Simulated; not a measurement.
# ZrH₂+ (doublet): the correlation ladder, def2-TZVP, part 2 of 2

Gaussian basis; def2-TZVP, core rule «outside noble gas», up to 4 orbitals frozen.

### Step 7. CCSDT(Q) on UHF

File in.yaml:

```yaml
crystal:
  periodic: [false, false, false]
  atoms:
    - {symbol: Zr, position_ang: [0.000000, 0.000000, 0.000000]}
    - {symbol: H, position_ang: [0.000000, 0.000000, -1.963300]}
    - {symbol: H, position_ang: [0.000000, 0.000000, 1.963300]}
basis:
  gaussian: {orbitals: def2-TZVP}
total_charge: 1
magnetization: {spin_polarized: true, initial_magnetization: 1}
correlation: {method: ccsdt_q, electrons: outside_noble_gas}
```

Command:

```console
$ dft run in.yaml --threads 1 --pin off --events-out ev --progress --plain --max-ram 2816MiB --backend cpu
```

Standard output (excerpt; [...] marks lines left out):

```text
Functional definition: HF
  name "HF"
  cite "Fock, Z. Phys. 61, 126 (1930) doi:10.1007/BF01340294"
  parent pbe
[...]
817 factors; integrals over basis functions are off by at most 2.2e-7 eV
[...]
mean field -1287.92767871 eV, -47.3304692038 hartree, gradient 1.4e-6 eV, S^2 0.752872; 29 other end points of the search recorded, 0 dependent functions left out
determinant -1287.92767871 eV, -47.3304692038 hartree, with singles and doubles -1289.82883900 eV, -47.4003355557 hartree
determinant -1287.08960558 eV, -47.2996705843 hartree, with singles and doubles -1289.10625387 eV, -47.3737810419 hartree
determinant -1287.02239064 eV, -47.2972004811 hartree, with singles and doubles -1288.54825250 eV, -47.3532748702 hartree
determinant -1286.87580935 eV, -47.2918137179 hartree, with singles and doubles -1288.88302380 eV, -47.3655774885 hartree
[...]
determinant -1286.05917995 eV, -47.2618031411 hartree, with singles and doubles -1287.81332407 eV, -47.3262667483 hartree
determinant -1286.03244369 eV, -47.2608206014 hartree, with singles and doubles -1288.13596852 eV, -47.3381237132 hartree
determinant -1285.89524880 eV, -47.2557787824 hartree, with singles and doubles -1287.95490567 eV, -47.3314697763 hartree
determinant -1285.40401874 eV, -47.2377264105 hartree, with singles and doubles -1287.57353637 eV, -47.3174547131 hartree
4 core orbitals not correlated: weight in the atoms' cores, before any rotation towards them, 0.999 or more for the frozen orbitals, at most 0.000 for the correlated occupied ones
reference -1287.92767871 eV, -47.3304692038 hartree; 3, 2 occupied and 45, 46 virtual orbitals, 817 factors
second order -1.44648948 eV of doubles, -0.00000000 eV of singles
cycle   1  -1.73641828 eV  change   -2.9e-1 eV  update   4.7e-2
[...]
cycle  19  -1.91103069 eV  change    2.5e-7 eV  update   2.5e-7
perturbative correction -0.00038876 eV, -0.0000142868 hartree
Total energy: -1289.83909816 eV, -47.4007125731 hartree
```

Wall time 22 s (1 thread of AMD EPYC 7R13, shared host); peak memory 0.33 GiB.

From the report: ⟨S²⟩ of the determinant 0.753 (pure doublet: 0.75); correlation -1.9114 eV; T1 0.013; largest double amplitude 0.05.

### Step 8. CISDTQ

Edit in.yaml of step 7 so:

```diff
@@ -9,3 +9,3 @@
 total_charge: 1
-magnetization: {spin_polarized: true, initial_magnetization: 1}
-correlation: {method: ccsdt_q, electrons: outside_noble_gas}
+magnetization: {spin_polarized: false, initial_magnetization: 1}
+correlation: {active_space: {ras: {orbitals: [2, 1, 45], electrons: 5, max_holes: 4, max_particles: 4}, fixed_orbitals: true}}
```

Command:

```console
$ dft run in.yaml --threads 2 --pin off --events-out ev --progress --plain --max-ram 16896MiB --backend cuda --devices 0, --max-vram 18GiB
```

Standard output:

```text
Functional definition: HF
  name "HF"
  cite "Fock, Z. Phys. 61, 126 (1930) doi:10.1007/BF01340294"
  parent pbe
  exchange = exact_x
  correlation = 0
466 factors; integrals over basis functions are off by at most 1.4e-3 eV
mean field evaluation 1: about -1285.2623 eV, gradient 1.6e1 eV
mean field evaluation 2: about -1285.2643 eV, gradient 1.6e1 eV
mean field evaluation 4: about -1286.8155 eV, gradient 8.7e-1 eV
mean field evaluation 8: about -1286.8216 eV, gradient 6.6e-3 eV
mean field evaluation 16: about -1287.0584 eV, gradient 1.8e0 eV
mean field evaluation 32: about -1287.8727 eV, gradient 1.3e-6 eV
mean field evaluation 64: about -1287.8656 eV, gradient 2.4e-1 eV
mean field evaluation 96: about -1286.8237 eV, gradient 1.6e-2 eV
mean field -1287.87265505 eV, -47.3284471216 hartree, gradient 2.3e-6 eV, S^2 0.750000; 12 other end points of the search recorded, 0 dependent functions left out
reference -1287.87265505 eV, -47.3284471216 hartree; 7, 6 occupied and 45, 46 virtual orbitals, 466 factors
state -1289.78978156 eV, -47.3989002213 hartree
Total energy: -1289.78978156 eV, -47.3989002213 hartree
```

Wall time 12 s (1 × H100 (card shared with other runs) with 2 threads of AMD EPYC 7R13, shared host); peak host memory 0.9 GiB.

From the report: 707,080 determinants.

### Step 9. CCSDTQ on ROHF

Edit in.yaml of step 8 so:

```diff
@@ -10,2 +10,2 @@
 magnetization: {spin_polarized: false, initial_magnetization: 1}
-correlation: {active_space: {ras: {orbitals: [2, 1, 45], electrons: 5, max_holes: 4, max_particles: 4}, fixed_orbitals: true}}
+correlation: {method: ccsdtq, electrons: outside_noble_gas}
```

The command is unchanged.

Standard output (excerpt; [...] marks lines left out):

```text
Functional definition: HF
  name "HF"
  cite "Fock, Z. Phys. 61, 126 (1930) doi:10.1007/BF01340294"
  parent pbe
[...]
817 factors; integrals over basis functions are off by at most 2.2e-7 eV
[...]
mean field -1287.87265791 eV, -47.3284472268 hartree, gradient 2.3e-6 eV, S^2 0.750000; 16 other end points of the search recorded, 0 dependent functions left out
[...]
determinant -1287.87265791 eV, -47.3284472268 hartree, with singles and doubles -1289.77641157 eV, -47.3984088834 hartree
determinant -1287.01783557 eV, -47.2970330852 hartree, with singles and doubles -1289.04835310 eV, -47.3716532281 hartree
determinant -1286.82154890 eV, -47.2898196830 hartree, with singles and doubles -1288.85031184 eV, -47.3643753459 hartree
determinant -1284.95231189 eV, -47.2211264899 hartree, with singles and doubles -1287.55980674 eV, -47.3169501584 hartree
determinant -1284.74406452 eV, -47.2134735404 hartree, with singles and doubles -1287.72772380 eV, -47.3231209965 hartree
4 core orbitals not correlated: weight in the atoms' cores, before any rotation towards them, 0.999 or more for the frozen orbitals, at most 0.000 for the correlated occupied ones
reference -1287.87265791 eV, -47.3284472268 hartree; 3, 2 occupied and 45, 46 virtual orbitals, 817 factors
second order -1.44907932 eV of doubles, -0.00099155 eV of singles
cycle   1  -1.74093719 eV  change   -2.9e-1 eV  update   4.7e-2
[...]
cycle  19  -1.91765295 eV  change    2.3e-7 eV  update   3.8e-7
Total energy: -1289.79031086 eV, -47.3989196727 hartree
```

Wall time 14 s (1 × H100 (card shared with other runs) with 2 threads of AMD EPYC 7R13, shared host); peak host memory 0.9 GiB.

From the report: correlation -1.9177 eV; T1 0.014; largest double amplitude 0.05.

### Step 10. Full CI

Edit in.yaml of step 9 so:

```diff
@@ -10,2 +10,2 @@
 magnetization: {spin_polarized: false, initial_magnetization: 1}
-correlation: {method: ccsdtq, electrons: outside_noble_gas}
+correlation: {method: fci, electrons: outside_noble_gas}
```

Launched as before.

Standard output (excerpt; [...] marks lines left out):

```text
Functional definition: HF
  name "HF"
  cite "Fock, Z. Phys. 61, 126 (1930) doi:10.1007/BF01340294"
  parent pbe
[...]
817 factors; integrals over basis functions are off by at most 2.2e-7 eV
[...]
mean field -1287.87265791 eV, -47.3284472268 hartree, gradient 2.3e-6 eV, S^2 0.750000; 12 other end points of the search recorded, 0 dependent functions left out
[...]
determinant -1287.87265791 eV, -47.3284472268 hartree, with singles and doubles -1289.77406851 eV, -47.3983227773 hartree
determinant -1287.01783557 eV, -47.2970330852 hartree, with singles and doubles -1289.04709742 eV, -47.3716070828 hartree
4 core orbitals not correlated: weight in the atoms' cores, before any rotation towards them, 0.999 or more for the frozen orbitals, at most 0.000 for the correlated occupied ones
reference -1287.87265791 eV, -47.3284472268 hartree; 3, 2 occupied and 45, 46 virtual orbitals, 817 factors
state -1289.79043601 eV, -47.3989242721 hartree
Total energy: -1289.79043601 eV, -47.3989242721 hartree
```

Wall time 14 s (1 × H100 (card shared with other runs) with 2 threads of AMD EPYC 7R13, shared host); peak host memory 0.96 GiB.

From the report: 2,477,000 determinants, symmetry Ag.

### Step 11. How many determinants matter

Natural occupations of the FCI state about the gap (report; correlated orbitals 1 to 10): 1.954, 1.950, 0.989, 0.034, 0.015, 0.010, 0.010, 0.008, 0.006, 0.005. The count of effectively unpaired electrons, Σ n²(2 − n)², is 1.02; a single determinant of this spin has 1.

### Step 12. Misses and costs

The yardstick is full CI for this spin, exact in this basis with these frozen cores. Rows without a time come out of other runs: HF, MP2 and CCSD of CCSD(T), CCSDT of CCSDT(Q). The times of RCCSD(T), UCCSD(T) include forces.

Differences are taken before rounding.

```csv
method,energy from the lowest RHF (meV),from FCI (meV),time
RHF,0.0,+1917.8,
UHF,-55.0,+1862.8,
RMP2,-1450.1,+467.7,
UMP2,-1501.5,+416.3,
CISD,-1846.1,+71.6,3 s
RCCSD,-1883.5,+34.3,
UCCSD,-1932.8,-15.0,
RCCSD(T),-1907.2,+10.6,6 s
UCCSD(T),-1956.3,-38.5,9 s
RCCSDT,-1917.1,+0.7,
UCCSDT,-1966.1,-48.3,
CISDTQ,-1917.1,+0.7,12 s (GPU)
RCCSDT(Q),-1917.5,+0.3,21 s
UCCSDT(Q),-1966.4,-48.7,22 s
RCCSDTQ,-1917.7,+0.1,14 s (GPU)
FCI,-1917.8,0,14 s (GPU)
```

Some runs used a GPU and others CPU threads alone; cost is compared among the CPU runs only.

Among the levels timed on like hardware, those that no quicker one beats, quickest first: CISD (3 s, +71.6 meV); RCCSD(T) (6 s, +10.6 meV); RCCSDT(Q) (21 s, +0.3 meV).

### Step 13. Outcome

What follows sums up all 2 parts.

```
                         quantity                                                                 value
         FCI below the RHF energy                                                            -1.9178 eV
                    RMP2 from FCI                                                            +467.7 meV
                    UMP2 from FCI                                                            +416.3 meV
                   RCCSD from FCI                                                             +34.3 meV
                RCCSD(T) from FCI                                                             +10.6 meV
                UCCSD(T) from FCI                                                             -38.5 meV
               RCCSDT(Q) from FCI                                                              +0.3 meV
               UCCSDT(Q) from FCI                                                             -48.7 meV
levels within 1 kcal/mol (43 meV)  RCCSD, UCCSD, RCCSD(T), UCCSD(T), RCCSDT, CISDTQ, RCCSDT(Q), RCCSDTQ
                    T1 diagnostic                                                                 0.014
   effectively unpaired electrons                                                                  1.02
```

What this shows: RCCSD(T) misses by +10.6 meV, 0.6 % of the correlation energy. CCSD(T) misses by +10.6 meV on the restricted determinant and by -38.5 meV on the unrestricted one; the two need not hold the same state or core. UCCSD, UCCSD(T), UCCSDT, UCCSDT(Q) fall below full CI: unrestricted runs freeze a spin-polarised core, another one than full CI's, and coupled cluster isn't variational. One determinant dominates. These misses are within one basis, not against nature; the frozen cores of restricted and unrestricted runs differ, which can shift their rows.

RCCSDT(Q) reaches 0.3 meV from the reference in 21 s; the quickest level in the cost chart, CISD, takes 3 s and misses by 71.6 meV.
